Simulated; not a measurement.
**C4H11B: reading failed and doubtful runs**

3 inputs were typed for C4H11B. Each is run as it stands; the log then has to tell whether the result can be used.

Program: an electronic-structure code, Gaussian basis. Level of theory: the settings change from run to run. These are calculated values, not measurements.

**1. The relaxed structure**

An earlier PBE0-D4 in a triple-zeta def2 set relaxation fixed the geometry.

SMILES `BC(C)(C)C`, 16 atoms, charge 0, spin multiplicity 1.

Atoms are counted from 1 here; the program's logs count them from 0.

Bond lengths: B1–C2 1.555 Å, B1–H6 1.199 Å, B1–H7 1.199 Å, C2–C3 1.551 Å, C2–C4 1.525 Å, C2–C5 1.525 Å, C3–H8 1.096 Å, C3–H9 1.094 Å, C3–H10 1.094 Å, C4–H11 1.096 Å, C4–H12 1.093 Å, C4–H13 1.093 Å, C5–H14 1.093 Å, C5–H15 1.096 Å, C5–H16 1.093 Å. Angles: C2–B1–H6 120.4°, C2–B1–H7 120.4°, H6–B1–H7 118.9°, B1–C2–C3 97.5°, B1–C2–C4 114.8°, B1–C2–C5 114.8°, C3–C2–C4 109.0°, C3–C2–C5 109.0°, C4–C2–C5 110.7°, C2–C3–H8 108.5°, C2–C3–H9 112.4°, C2–C3–H10 112.4°, H8–C3–H9 107.4°, H8–C3–H10 107.5°, H9–C3–H10 108.5°, C2–C4–H11 110.9°, C2–C4–H12 111.2°, C2–C4–H13 111.4° and more.

**2. Try 1**

in.yaml reads:

```yaml
crystal:
  periodic: [false, false, false]
  atoms:
    - {symbol: B, position_ang: [-0.355110, 1.269393, -0.970088]}
    - {symbol: C, position_ang: [-0.095169, 0.007563, -0.099207]}
    - {symbol: C, position_ang: [1.029019, 0.601992, 0.787906]}
    - {symbol: C, position_ang: [0.454963, -1.193140, -0.861071]}
    - {symbol: C, position_ang: [-1.262746, -0.407502, 0.789188]}
    - {symbol: H, position_ang: [0.292703, 1.467854, -1.959770]}
    - {symbol: H, position_ang: [-1.124802, 2.112588, -0.602511]}
    - {symbol: H, position_ang: [1.353372, -0.166564, 1.498372]}
    - {symbol: H, position_ang: [0.688736, 1.463374, 1.369824]}
    - {symbol: H, position_ang: [1.904942, 0.900497, 0.204932]}
    - {symbol: H, position_ang: [0.783188, -1.977934, -0.169981]}
    - {symbol: H, position_ang: [-0.305456, -1.629289, -1.514667]}
    - {symbol: H, position_ang: [1.307841, -0.914073, -1.484693]}
    - {symbol: H, position_ang: [-2.086930, -0.812828, 0.195827]}
    - {symbol: H, position_ang: [-0.956889, -1.183924, 1.499727]}
    - {symbol: H, position_ang: [-1.650662, 0.439293, 1.360710]}
basis:
  gaussian: {orbitals: def2-mTZVP, fitting: {mean_field: cc-pVTZ-jkfit}}
hamiltonian: {xc: {name: HF}}
correlation: {active_space: {window: {electrons: 3, orbitals: 2}}}
```

Run with:

```console
dft run in.yaml --threads 4 --pin off --events-out ev --progress --plain --max-ram 10444MiB
```

Standard output:

```text
Functional definition: HF
  name "HF"
  cite "Fock, Z. Phys. 61, 126 (1930) doi:10.1007/BF01340294"
  parent pbe
  exchange = exact_x
  correlation = 0
725 factors; integrals over basis functions are off by at most 2.2e-1 eV
mean field evaluation 1: about -4963.6407 eV, gradient 3.9e1 eV
mean field evaluation 2: about -4967.4084 eV, gradient 1.7e1 eV
mean field evaluation 4: about -4968.2128 eV, gradient 7.3e-1 eV
mean field -4968.21476581 eV, -182.5785250666 hartree, gradient 1.8e-6 eV, S^2 0.000000; 0 other end points of the search recorded, 0 dependent functions left out
reference -4968.21476581 eV, -182.5785250666 hartree; 20, 20 occupied and 108, 108 virtual orbitals, 725 factors
Error: 3 electrons in 2 orbitals form no window around the highest filled level of the reference
```

Wall time 0.3 s (4 threads of Intel Xeon Platinum 8488C, shared host).

What is wrong: The run stopped with an error. The active space doesn't fit the electrons. Cure: choose a window whose electrons and orbitals fit the reference.

**3. Try 2**

in.yaml reads:

```yaml
crystal:
  periodic: [false, false, false]
  atoms:
    - {symbol: B, position_ang: [-0.350172, 1.243868, -0.918055]}
    - {symbol: C, position_ang: [-0.196344, 0.002046, -0.122310]}
    - {symbol: C, position_ang: [0.830941, 0.442912, 0.714110]}
    - {symbol: C, position_ang: [0.441601, -1.056461, -0.944982]}
    - {symbol: C, position_ang: [-1.332587, -0.405705, 0.796933]}
    - {symbol: H, position_ang: [0.246318, 1.550115, -2.017497]}
    - {symbol: H, position_ang: [-1.166516, 2.067887, -0.634991]}
    - {symbol: H, position_ang: [1.463271, -0.125100, 1.574970]}
    - {symbol: H, position_ang: [0.847247, 1.490665, 1.200500]}
    - {symbol: H, position_ang: [1.875905, 0.943648, 0.026544]}
    - {symbol: H, position_ang: [0.648943, -2.014042, -0.105882]}
    - {symbol: H, position_ang: [-0.408513, -1.696357, -1.462716]}
    - {symbol: H, position_ang: [1.153763, -0.970121, -1.524718]}
    - {symbol: H, position_ang: [-2.157347, -0.851606, 0.275888]}
    - {symbol: H, position_ang: [-0.964259, -1.168350, 1.478736]}
    - {symbol: H, position_ang: [-1.731598, 0.526760, 1.191926]}
basis:
  gaussian: {orbitals: cc-pVTZ}
total_charge: -1
magnetization: {spin_polarized: true, initial_magnetization: 1}
hamiltonian: {xc: {name: HF}}
correlation: {method: mp2, frozen_orbitals: {B: 9}}
output: {forces: true}
```

Same command.

Standard output:

```text
Functional definition: HF
  name "HF"
  cite "Fock, Z. Phys. 61, 126 (1930) doi:10.1007/BF01340294"
  parent pbe
  exchange = exact_x
  correlation = 0
Error: "frozen_orbitals" has no count for C
```

It took 0.05 s on 4 threads of Intel Xeon Platinum 8488C, shared host.

Diagnosis: Refused before any calculation. Frozen orbitals are typed for one element alone, and the program wants a count for each. It also asks for charge -1 and multiplicity 2, another species or state than the molecule above. Its coordinates are also moved off the relaxed structure (shortest distance 0.92 Å, against 1.09 Å), and have to be restored too. To mend it, leave frozen_orbitals out, or give every element a count that its core really has, and set charge and spin to those of the species named.

**4. Try 3**

in.yaml reads:

```yaml
crystal:
  periodic: [false, false, false]
  atoms:
    - {symbol: B, position_ang: [-0.355110, 1.269393, -0.970088]}
    - {symbol: C, position_ang: [-0.095169, 0.007563, -0.099207]}
    - {symbol: C, position_ang: [1.029019, 0.601992, 0.787906]}
    - {symbol: C, position_ang: [0.454963, -1.193140, -0.861071]}
    - {symbol: C, position_ang: [-1.262746, -0.407502, 0.789188]}
    - {symbol: H, position_ang: [0.292703, 1.467854, -1.959770]}
    - {symbol: H, position_ang: [-1.124802, 2.112588, -0.602511]}
    - {symbol: H, position_ang: [1.353372, -0.166564, 1.498372]}
    - {symbol: H, position_ang: [0.688736, 1.463374, 1.369824]}
    - {symbol: H, position_ang: [1.904942, 0.900497, 0.204932]}
    - {symbol: H, position_ang: [0.783188, -1.977934, -0.169981]}
    - {symbol: H, position_ang: [-0.305456, -1.629289, -1.514667]}
    - {symbol: H, position_ang: [1.307841, -0.914073, -1.484693]}
    - {symbol: H, position_ang: [-2.086930, -0.812828, 0.195827]}
    - {symbol: H, position_ang: [-0.956889, -1.183924, 1.499727]}
    - {symbol: H, position_ang: [-1.650662, 0.439293, 1.360710]}
basis:
  gaussian: {orbitals: 6-31G}
hamiltonian: {xc: {name: HF}}
correlation: {method: mp2, frozen_orbitals: {B: 0}}
```

The command is unchanged.

Standard output:

```text
Functional definition: HF
  name "HF"
  cite "Fock, Z. Phys. 61, 126 (1930) doi:10.1007/BF01340294"
  parent pbe
  exchange = exact_x
  correlation = 0
Error: "frozen_orbitals" has no count for C
```

It took 0.05 s on 4 threads of Intel Xeon Platinum 8488C, shared host.

**Diagnosis.** The program refused the input. Frozen orbitals are typed for one element alone, and the program wants a count for each. Cure: leave frozen_orbitals out, or give every element a count that its core really has.

**5. How the tries ended**

```
try          level                ended                                                                                    cause    time
  1  HF/def2-mTZVP  stopped by an error                                               the active space doesn't fit the electrons   0.3 s
  2    MP2/cc-pVTZ              refused  frozen orbitals are typed for one element alone, and the program wants a count for each  0.05 s
  3      MP2/6-31G              refused  frozen orbitals are typed for one element alone, and the program wants a count for each  0.05 s
```

**Reading.** 1 stopped by an error, 2 refused. A refusal costs next to no computing time.
